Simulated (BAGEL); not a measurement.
# RbI (SMILES [Rb][I]): B3LYP/ANO-RCC-VDZP (DKH2, density fitting with AutoAux)

We compute a geometry optimisation of RbI. 

Program for the calculation: BAGEL 1.2.2.

6 further runs of the same task are left out: 3 that didn't finish, 3 set aside as unsound or not needed.

**What was measured.**

Huber and Herzberg, Constants of Diatomic Molecules quotes, for the gas: bond length 3.17688 Å.

The runs below are set against these values where they give the same quantity.

## (1) Starting point

The species is RbI (2 atoms), meant as a singlet with charge 0. As SMILES, `[Rb][I]`. All atoms were displaced at random from a relaxed shape. The run starts from this shape.

Bond lengths: Rb1–I2 3.179 Å.

## (2) A geometry optimisation at B3LYP/ANO-RCC-VDZP (DKH2, density fitting with AutoAux)

Contents of job.json:

```json
{ "bagel" : [

{
  "title" : "molecule",
  "basis" : "ano-rcc-vdzp.json",
  "df_basis" : "ano-rcc-vdzp-autoaux.json",
  "dkh" : "true",
  "geometry" : [
    { "atom" : "Rb", "xyz" : [  0.06386329,  0.05550504,  0.00326545 ] },
    { "atom" : "I", "xyz" : [  0.02865581, -0.03206487,  6.01061220 ] }
  ]
},
{
  "title" : "optimize",
  "internal" : "false",
  "maxiter" : 40,
  "method" : [
    { "title" : "ks", "xc_func" : "b3lyp" }
  ]
}

]}
```

The basis set ANO-RCC-VDZP is read from a file made from the Basis Set Exchange's data (not shown).

Launch:

```console
$ BAGEL_NUM_THREADS=1 BAGEL job.json > job.out
```

The log of the run:

```text
* using 1 threads per process

  ===============================================================
  ===============================================================

  *** Geometry ***

  { "atom" : "Rb", "xyz" : [      0.063863,      0.055505,      0.003265 ] },
  { "atom" : "I", "xyz" : [      0.028656,     -0.032065,      6.010612 ] },

  Number of auxiliary basis functions:      932

  Since a DF basis is specified, we compute 2- and 3-index integrals:
    o Being stored without compression. Storage requirement is 0.041 GB

  Number of basis functions:       74
  Number of electrons      :       90

    * METHOD: MOLECULE                             1.25

    * Use approximate Hessian for optimization

  *** Kohn-Sham DFT ***

    * Removing 1979 points whose weight is below 1.00e-10
    * Grid points: 27833

  === Nuclear Repulsion ===
   326.3933477902

       - DIIS with orbital gradients will be used.

  === KS iteration (b3lyp / ano-rcc-vdzp.json) ===
      0      -9984.85844849          0.21302921           0.41
      1      -9790.98814695          0.19145942           0.38
      2      -9451.66623858          0.15288297           0.38
      3      -9956.24429511          0.11861191           0.38
      4     -10089.03513217          0.08655835           0.39
      5     -10093.27298487          0.05198127           0.39
      6     -10094.34066848          0.02711917           0.40
      7     -10094.68105135          0.01283259           0.39
      8     -10094.76939738          0.00535536           0.40
      9     -10094.78084844          0.00086762           0.39
     10     -10094.78152786          0.00015172           0.40
     11     -10094.78154170          0.00003183           0.40
     12     -10094.78154230          0.00001251           0.40
     13     -10094.78154239          0.00000079           0.40
     14     -10094.78154239          0.00000011           0.40
     15     -10094.78154239          0.00000003           0.40
     16     -10094.78154239          0.00000002           0.40
     17     -10094.78154239          0.00000000           0.40
    * SCF iteration converged.

    * Permanent dipole moment:
           (   -0.027641,    -0.068750,     4.716472) a.u.

  * Nuclear energy gradient

    o Atom   0
        x         -0.0000261784
        y         -0.0000651876
        z          0.0045051989
    o Atom   1
        x          0.0000262108
        y          0.0000652275
        z         -0.0045246472
  * Gradient computed with                             10.04

  === Convergence status ===

                         Maximum     Tolerance   Converged?
  * Gradient            0.004525      0.000010           No
  * Displacement        0.004524      0.000040           No
  * Energy change  -10094.781542      0.000001           No

  *** Geometry optimization started ***
     iter         energy               grad rms       time

      1     -10094.78154239          0.00260701       17.58
      2     -10094.78158136          0.00240456       18.45
      3     -10094.78181940          0.00022562       19.24
      4     -10094.78182218          0.00002129       19.23
      5     -10094.78182226          0.00000176       19.22

  *** Geometry ***

  { "atom" : "Rb", "xyz" : [      0.064305,      0.056603,     -0.072024 ] },
  { "atom" : "I", "xyz" : [      0.028348,     -0.032831,      6.063173 ] },

    * METHOD: OPTIMIZE                            93.74

  ===============================================================
```

Run time: 95 s. Hardware: 1 thread of Arm Neoverse V2, shared host; peak memory 0.61 GiB.

The path in brief:

```csv
step,energy from the first frame kept (eV),largest force (eV/Å)
0,0.0000,0.2327
1,-0.0011,0.2147
2,-0.0075,0.0203
3,-0.0076,0.0020
4,-0.0076,0.0002
```

After the run. Bond lengths: Rb1–I2 3.247 Å.

## (3) Results

At B3LYP/ANO-RCC-VDZP (DKH2, density fitting with AutoAux):

| quantity | value |
| --- | --- |
| total energy at the end | -10094.78182 Eh |
| bond length | 3.247 Å |

In words: At the final geometry: Bond lengths: Rb1–I2 3.247 Å. The optimisation took 5 steps and changed the energy by -0.008 eV. Experiment gives 3.177 Å for the bond length (Huber and Herzberg, Constants of Diatomic Molecules), so the computed value is 0.070 Å (2.2 %) too high.
